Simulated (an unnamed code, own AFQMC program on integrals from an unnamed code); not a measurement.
**GeNH₄+ (singlet): AFQMC on the coupled-cluster ladder, cc-pVDZ**

Aim: compute GeNH₄+ (singlet) with auxiliary-field quantum Monte Carlo on the same integrals as coupled cluster, and set the energies side by side.

Method: cc-pVDZ, frozen cores; program: unnamed code, Gaussian basis, and an in-house AFQMC program on its integrals; all values are calculated.

Plan: CCSD(T) on RHF; CCSDT(Q) on RHF; PBE (unrestricted); CCSD(T) on RHF; CCSD(T) on RHF; r2SCAN (unrestricted); PBE (unrestricted); PBE0 (unrestricted); B3LYP (unrestricted); wB97M-V (unrestricted); B2PLYP (unrestricted); r2SCAN (unrestricted); PBE0 (unrestricted); B3LYP (unrestricted); wB97M-V (unrestricted); B2PLYP (unrestricted); Phaseless AFQMC, CISD trial on RHF; Phaseless AFQMC, single-determinant trial on RHF; Free-projection AFQMC, CISD trial on RHF; UHF; CCSD(T) on UHF; CCSDT(Q) on UHF; Phaseless AFQMC, CISD trial on UHF; Phaseless AFQMC, single-determinant trial on UHF; Free-projection AFQMC, CISD trial on UHF.

### 1 The system

The geometry is a PBE0/def2-TZVP stationary point (not a proven minimum) of the parent state, kept for this charge and spin. No spin-orbit coupling is included. The filled d shell of Ge may be among the frozen orbitals whatever the setting's name suggests; the logs give the count.

6 atoms, charge 1, spin multiplicity 1.

Atoms are counted from 1 here; the program's logs count them from 0.

Bond lengths: Ge1–N2 1.869 Å, Ge1–H3 1.542 Å, Ge1–H4 1.537 Å, Ge1–H5 1.537 Å, N2–H6 1.025 Å. Angles: N2–Ge1–H3 114.2°, N2–Ge1–H4 106.3°, N2–Ge1–H5 106.3°, H3–Ge1–H4 110.0°, H3–Ge1–H5 110.0°, H4–Ge1–H5 109.9°, Ge1–N2–H6 109.8°.

Coordinates:

```xyz
6
GeH4N
Ge    0.0000    0.0132    0.2966
N     0.0000   -0.1277   -1.5671
H     0.0000    1.4630    0.8219
H     1.2578   -0.7228    0.7840
H    -1.2578   -0.7228    0.7840
H     0.0000    0.8080   -1.9853
```

### 2 CCSD(T) on RHF

File in.yaml:

```yaml
crystal:
  periodic: [false, false, false]
  atoms:
    - {symbol: Ge, position_ang: [0.000000, 0.013176, 0.296556]}
    - {symbol: N, position_ang: [0.000000, -0.127734, -1.567079]}
    - {symbol: H, position_ang: [0.000000, 1.462996, 0.821916]}
    - {symbol: H, position_ang: [1.257753, -0.722789, 0.783980]}
    - {symbol: H, position_ang: [-1.257753, -0.722789, 0.783980]}
    - {symbol: H, position_ang: [0.000000, 0.808032, -1.985333]}
basis:
  gaussian: {orbitals: cc-pVDZ}
total_charge: 1
magnetization: {spin_polarized: false}
correlation: {method: ccsd_t, electrons: outside_noble_gas, hamiltonian_folder: ham}
```

On the command line:

```bash
$ dft run in.yaml --threads 1 --pin off --events-out ev --progress --plain --max-ram 16896MiB --backend cuda --devices 0, --max-vram 18GiB
```

The log of the run (excerpt; [...] marks lines left out):

```text
Functional definition: HF
  name "HF"
  cite "Fock, Z. Phys. 61, 126 (1930) doi:10.1007/BF01340294"
  parent pbe
[...]
635 factors; integrals over basis functions are off by at most 1.2e-3 eV
[...]
mean field -58005.67244857 eV, -2131.6691448281 hartree, gradient 3.0e-6 eV, S^2 0.000000; 3 other end points of the search recorded, 0 dependent functions left out; unrestricted orbitals would lower it
determinant -58005.67244857 eV, -2131.6691448281 hartree, with singles and doubles -58013.07864713 eV, -2131.9413176050 hartree
determinant -58003.06381596 eV, -2131.5732793477 hartree, with singles and doubles -58010.45624712 eV, -2131.8449461821 hartree
15 core orbitals not correlated: weight in the atoms' cores, before any rotation towards them, 0.996 or more for the frozen orbitals, at most 0.003 for the correlated occupied ones
reference -58005.67244857 eV, -2131.6691448281 hartree; 6, 6 occupied and 40, 40 virtual orbitals, 635 factors
second order -5.96440836 eV of doubles, -0.00000000 eV of singles
cycle   1  -7.40689152 eV  change   -6.9e-4 eV  update   4.5e-3
[...]
cycle  10  -7.41387537 eV  change    3.7e-7 eV  update   6.3e-6
perturbative correction -0.27852432 eV, -0.0102355798 hartree
Total energy: -58013.36484826 eV, -2131.9518353024 hartree
```

It took 4 s on 1 × NVIDIA H100 80GB HBM3 with 1 thread of AMD EPYC 7R13 (Zen 3), shared host; peak host memory 1.6 GiB.

From the report: correlation -7.6924 eV; T1 0.056; largest double amplitude 0.10.

This run also writes the integrals to the folder ham.

### 3 CCSDT(Q) on RHF

Edit in.yaml of step 2 so:

```diff
@@ -13,2 +13,2 @@
 magnetization: {spin_polarized: false}
-correlation: {method: ccsd_t, electrons: outside_noble_gas, hamiltonian_folder: ham}
+correlation: {method: ccsdt_q, electrons: outside_noble_gas}
```

The command is unchanged.

The log of the run (excerpt; [...] marks lines left out):

```text
Functional definition: HF
  name "HF"
  cite "Fock, Z. Phys. 61, 126 (1930) doi:10.1007/BF01340294"
  parent pbe
[...]
1202 factors; integrals over basis functions are off by at most 2.4e-7 eV
[...]
mean field -58005.67264417 eV, -2131.6691520162 hartree, gradient 4.1e-6 eV, S^2 0.000000; 3 other end points of the search recorded, 0 dependent functions left out; unrestricted orbitals would lower it
[...]
reference -58005.67264417 eV, -2131.6691520162 hartree; 6, 6 occupied and 40, 40 virtual orbitals, 1202 factors
second order -5.96444764 eV of doubles, -0.00000000 eV of singles
cycle   1  -6.80986181 eV  change   -8.5e-1 eV  update   1.1e-1
[...]
cycle  26  -7.75668889 eV  change    4.8e-7 eV  update   3.5e-7
perturbative correction -0.03654635 eV, -0.0013430536 hartree
Total energy: -58013.46587941 eV, -2131.9555481288 hartree
```

Run time: 6.5 s. Hardware: 1 × NVIDIA H100 80GB HBM3 with 1 thread of AMD EPYC 7R13 (Zen 3), shared host; peak host memory 1.6 GiB.

From the report: correlation -7.7932 eV; T1 0.066; largest double amplitude 0.16.

### 4 PBE (unrestricted)

Edit in.yaml of step 3 so:

```diff
@@ -12,3 +12,4 @@
 total_charge: 1
-magnetization: {spin_polarized: false}
-correlation: {method: ccsdt_q, electrons: outside_noble_gas}
+magnetization: {spin_polarized: true, initial_magnetization: 0}
+hamiltonian: {xc: {name: PBE}}
+output: {orbitals: {seedname: orbitals}}
```

On the command line:

```bash
$ dft run in.yaml --threads 1 --pin off --events-out ev --progress --plain --max-ram 5632MiB --backend cpu
```

The log of the run (excerpt; [...] marks lines left out):

```text
Functional definition: PBE
  name "PBE"
  cite "Perdew, Burke & Ernzerhof, Phys. Rev. Lett. 77, 3865 (1996) doi:10.1103/PhysRevLett.77.3865"
  parent pbe
[...]
805 factors; their error is unknown
[...]
mean field -58049.55477803 eV, -2133.2817906911 hartree, gradient 1.4e-5 eV, S^2 0.746198; 14 other end points of the search recorded, 0 dependent functions left out
reference -58049.55480710 eV, -2133.2817917594 hartree; 21, 21 occupied and 40, 40 virtual orbitals, 805 factors
Total energy: -58049.55480710 eV, -2133.2817917594 hartree
```

Wall time 14 s (1 thread of AMD EPYC 7R13 (Zen 3), shared host); peak memory 1.6 GiB.

From the report: ⟨S²⟩ of the determinant 0.746 (pure singlet: 0.00). The determinant is far from a pure spin state, so its energy mixes those of several spin states (harmless only where they are near-degenerate, as at dissociation).

### 5 CCSD(T) on RHF

Edit in.yaml of step 4 so:

```diff
@@ -10,6 +10,5 @@
 basis:
-  gaussian: {orbitals: cc-pVDZ}
+  gaussian: {orbitals: def2-TZVPP}
 total_charge: 1
-magnetization: {spin_polarized: true, initial_magnetization: 0}
-hamiltonian: {xc: {name: PBE}}
-output: {orbitals: {seedname: orbitals}}
+magnetization: {spin_polarized: false}
+correlation: {method: ccsd_t, electrons: outside_noble_gas}
```

On the command line:

```bash
$ dft run in.yaml --threads 1 --pin off --events-out ev --progress --plain --max-ram 16896MiB --backend cuda --devices 0, --max-vram 18GiB
```

The log of the run (excerpt; [...] marks lines left out):

```text
Functional definition: HF
  name "HF"
  cite "Fock, Z. Phys. 61, 126 (1930) doi:10.1007/BF01340294"
  parent pbe
[...]
816 factors; integrals over basis functions are off by at most 7.9e-4 eV
[...]
mean field -58007.14523228 eV, -2131.7232686311 hartree, gradient 2.2e-6 eV, S^2 0.000000; 2 other end points of the search recorded, 0 dependent functions left out; unrestricted orbitals would lower it
[...]
reference -58007.14523228 eV, -2131.7232686311 hartree; 6, 6 occupied and 114, 114 virtual orbitals, 816 factors
second order -7.44551869 eV of doubles, -0.00000000 eV of singles
cycle   1  -8.78124933 eV  change   -6.2e-1 eV  update   2.6e-2
[...]
cycle  13  -8.82863463 eV  change    4.3e-6 eV  update   6.5e-6
perturbative correction -0.38397024 eV, -0.0141106460 hartree
Total energy: -58016.35783715 eV, -2132.0618256156 hartree
```

Run time: 4.5 s. Hardware: 1 × NVIDIA H100 80GB HBM3 with 1 thread of AMD EPYC 7R13 (Zen 3), shared host; peak host memory 1.6 GiB.

From the report: correlation -9.2126 eV; T1 0.056; largest double amplitude 0.09.

### 6 CCSD(T) on RHF

Edit in.yaml of step 5 so:

```diff
@@ -10,3 +10,3 @@
 basis:
-  gaussian: {orbitals: def2-TZVPP}
+  gaussian: {orbitals: "def2-QZVPP.json"}
 total_charge: 1
```

Launched as before.

The log of the run (excerpt; [...] marks lines left out):

```text
Functional definition: HF
  name "HF"
  cite "Fock, Z. Phys. 61, 126 (1930) doi:10.1007/BF01340294"
  parent pbe
[...]
1658 factors; integrals over basis functions are off by at most 9.6e-4 eV
[...]
mean field -58008.38715870 eV, -2131.7689085853 hartree, gradient 2.2e-6 eV, S^2 0.000000; 2 other end points of the search recorded, 0 dependent functions left out; unrestricted orbitals would lower it
[...]
reference -58008.38715870 eV, -2131.7689085853 hartree; 6, 6 occupied and 245, 245 virtual orbitals, 1658 factors
second order -7.98774903 eV of doubles, -0.00000000 eV of singles
cycle   1  -9.20326177 eV  change   -8.6e-1 eV  update   2.9e-2
[...]
cycle  13  -9.26565585 eV  change    6.3e-6 eV  update   7.7e-6
perturbative correction -0.41436304 eV, -0.0152275608 hartree
Total energy: -58018.06717759 eV, -2132.1246427182 hartree
```

Run time: 8.5 s. Hardware: 1 × NVIDIA H100 80GB HBM3 with 1 thread of AMD EPYC 7R13 (Zen 3), shared host; peak host memory 1.6 GiB.

From the report: correlation -9.6800 eV; T1 0.056; largest double amplitude 0.09.

### 7 r2SCAN (unrestricted)

Edit in.yaml of step 6 so:

```diff
@@ -10,5 +10,5 @@
 basis:
-  gaussian: {orbitals: "def2-QZVPP.json"}
+  gaussian: {orbitals: cc-pVDZ}
 total_charge: 1
-magnetization: {spin_polarized: false}
-correlation: {method: ccsd_t, electrons: outside_noble_gas}
+magnetization: {spin_polarized: true, initial_magnetization: 0}
+hamiltonian: {xc: {name: r2SCAN}}
```

On the command line:

```bash
$ dft run in.yaml --threads 1 --pin off --events-out ev --progress --plain --max-ram 5632MiB --backend cpu
```

The log of the run (excerpt; [...] marks lines left out):

```text
Functional definition: r2SCAN
  name "r2SCAN"
  cite "Furness, Kaplan, Ning, Perdew & Sun, J. Phys. Chem. Lett. 11, 8208 (2020) doi:10.1021/acs.jpclett.0c02405"
  cite "Furness, Kaplan, Ning, Perdew & Sun, J. Phys. Chem. Lett. 11, 9248 (2020) doi:10.1021/acs.jpclett.0c03077"
  parent r2scan
[...]
805 factors; their error is unknown
[...]
mean field -58058.94826961 eV, -2133.6269951394 hartree, gradient 6.1e-6 eV, S^2 0.824091; 16 other end points of the search recorded, 0 dependent functions left out
reference -58058.94827933 eV, -2133.6269954967 hartree; 21, 21 occupied and 40, 40 virtual orbitals, 805 factors
Total energy: -58058.94827933 eV, -2133.6269954967 hartree
```

Wall time 29 s (1 thread of AMD EPYC 7R13 (Zen 3), shared host); peak memory 1.6 GiB.

From the report: ⟨S²⟩ of the determinant 0.824 (pure singlet: 0.00). The determinant is far from a pure spin state, so its energy mixes those of several spin states (harmless only where they are near-degenerate, as at dissociation).

### 8 PBE (unrestricted)

Edit in.yaml of step 7 so:

```diff
@@ -10,5 +10,6 @@
 basis:
-  gaussian: {orbitals: cc-pVDZ}
+  gaussian: {orbitals: def2-TZVP}
 total_charge: 1
 magnetization: {spin_polarized: true, initial_magnetization: 0}
-hamiltonian: {xc: {name: r2SCAN}}
+hamiltonian: {xc: {name: PBE}}
+output: {orbitals: {seedname: orbitals}}
```

The command is unchanged.

The log of the run (excerpt; [...] marks lines left out):

```text
Functional definition: PBE
  name "PBE"
  cite "Perdew, Burke & Ernzerhof, Phys. Rev. Lett. 77, 3865 (1996) doi:10.1103/PhysRevLett.77.3865"
  parent pbe
[...]
689 factors; their error is unknown
[...]
mean field -58051.01262753 eV, -2133.3353656720 hartree, gradient 2.3e-5 eV, S^2 0.751368; 14 other end points of the search recorded, 0 dependent functions left out
reference -58051.01265945 eV, -2133.3353668452 hartree; 21, 21 occupied and 82, 82 virtual orbitals, 689 factors
Total energy: -58051.01265945 eV, -2133.3353668452 hartree
```

Wall time 21 s (1 thread of AMD EPYC 7R13 (Zen 3), shared host); peak memory 1.6 GiB.

From the report: ⟨S²⟩ of the determinant 0.751 (pure singlet: 0.00). The determinant is far from a pure spin state, so its energy mixes those of several spin states (harmless only where they are near-degenerate, as at dissociation).

### 9 PBE0 (unrestricted)

Edit in.yaml of step 8 so:

```diff
@@ -10,6 +10,6 @@
 basis:
-  gaussian: {orbitals: def2-TZVP}
+  gaussian: {orbitals: cc-pVDZ}
 total_charge: 1
 magnetization: {spin_polarized: true, initial_magnetization: 0}
-hamiltonian: {xc: {name: PBE}}
+hamiltonian: {xc: {name: PBE0}}
 output: {orbitals: {seedname: orbitals}}
```

Launched as before.

The log of the run (excerpt; [...] marks lines left out):

```text
Functional definition: PBE0
  name "PBE0"
  cite "Adamo & Barone, J. Chem. Phys. 110, 6158 (1999) doi:10.1063/1.478522"
  cite "Perdew, Burke & Ernzerhof, Phys. Rev. Lett. 77, 3865 (1996) doi:10.1103/PhysRevLett.77.3865"
  parent pbe
[...]
635 factors; integrals over basis functions are off by at most 1.2e-3 eV
[...]
mean field -58051.03214495 eV, -2133.3360829239 hartree, gradient 2.1e-5 eV, S^2 0.804693; 6 other end points of the search recorded, 0 dependent functions left out
reference -58051.03216692 eV, -2133.3360837314 hartree; 21, 21 occupied and 40, 40 virtual orbitals, 635 factors
Total energy: -58051.03216692 eV, -2133.3360837314 hartree
```

Run time: 7 s. Hardware: 1 thread of AMD EPYC 7R13 (Zen 3), shared host; peak memory 1.6 GiB.

From the report: ⟨S²⟩ of the determinant 0.805 (pure singlet: 0.00). The determinant is far from a pure spin state, so its energy mixes those of several spin states (harmless only where they are near-degenerate, as at dissociation).

### 10 B3LYP (unrestricted)

Edit in.yaml of step 9 so:

```diff
@@ -13,3 +13,2 @@
 magnetization: {spin_polarized: true, initial_magnetization: 0}
-hamiltonian: {xc: {name: PBE0}}
-output: {orbitals: {seedname: orbitals}}
+hamiltonian: {xc: {name: B3LYP}}
```

The command is unchanged.

The log of the run (excerpt; [...] marks lines left out):

```text
Functional definition: B3LYP
  name "B3LYP"
  cite "Stephens, Devlin, Chabalowski & Frisch, J. Phys. Chem. 98, 11623 (1994) doi:10.1021/j100096a001"
  cite "Becke, Phys. Rev. A 38, 3098 (1988) doi:10.1103/PhysRevA.38.3098"
  cite "Lee, Yang & Parr, Phys. Rev. B 37, 785 (1988) doi:10.1103/PhysRevB.37.785"
  cite "Vosko, Wilk & Nusair, Can. J. Phys. 58, 1200 (1980) doi:10.1139/p80-159"
[...]
635 factors; integrals over basis functions are off by at most 1.2e-3 eV
[...]
mean field -58061.35158485 eV, -2133.7153153458 hartree, gradient 1.9e-5 eV, S^2 0.767176; 5 other end points of the search recorded, 0 dependent functions left out
reference -58061.35178359 eV, -2133.7153226490 hartree; 21, 21 occupied and 40, 40 virtual orbitals, 635 factors
Total energy: -58061.35178359 eV, -2133.7153226490 hartree
```

Wall time 6 s (1 thread of AMD EPYC 7R13 (Zen 3), shared host); peak memory 1.6 GiB.

From the report: ⟨S²⟩ of the determinant 0.767 (pure singlet: 0.00). The determinant is far from a pure spin state, so its energy mixes those of several spin states (harmless only where they are near-degenerate, as at dissociation).

### 11 wB97M-V (unrestricted)

Edit in.yaml of step 10 so:

```diff
@@ -13,2 +13,3 @@
 magnetization: {spin_polarized: true, initial_magnetization: 0}
-hamiltonian: {xc: {name: B3LYP}}
+hamiltonian: {xc: {name: wB97M-V}}
+output: {orbitals: {seedname: orbitals}}
```

The command is unchanged.

The log of the run (excerpt; [...] marks lines left out):

```text
Functional definition: wB97M-V
  name "wB97M-V"
  cite "Mardirossian & Head-Gordon, J. Chem. Phys. 144, 214110 (2016) doi:10.1063/1.4952647"
  cite "Becke, J. Chem. Phys. 107, 8554 (1997) doi:10.1063/1.475007"
  cite "Vydrov & Van Voorhis, J. Chem. Phys. 133, 244103 (2010) doi:10.1063/1.3521275"
  # Of w^i u^j: cxij and so on, Table III.
[...]
  gx(w, u) = 1 - cx + cx01*u + cx10*w
[...]
635 factors; integrals over basis functions are off by at most 1.2e-3 eV
192 factors; integrals over basis functions are off by at most 4.0e-6 eV
[...]
mean field -58055.66891131 eV, -2133.5064809447 hartree, gradient 3.6e-5 eV, S^2 0.683935; 5 other end points of the search recorded, 0 dependent functions left out
reference -58055.66894642 eV, -2133.5064822351 hartree; 21, 21 occupied and 40, 40 virtual orbitals, 635 factors
Total energy: -58055.66894642 eV, -2133.5064822351 hartree
```

Run time: 20 s. Hardware: 1 thread of AMD EPYC 7R13 (Zen 3), shared host; peak memory 1.6 GiB.

From the report: ⟨S²⟩ of the determinant 0.684 (pure singlet: 0.00). The determinant is far from a pure spin state, so its energy mixes those of several spin states (harmless only where they are near-degenerate, as at dissociation).

(Continued in part 2 of 3.)
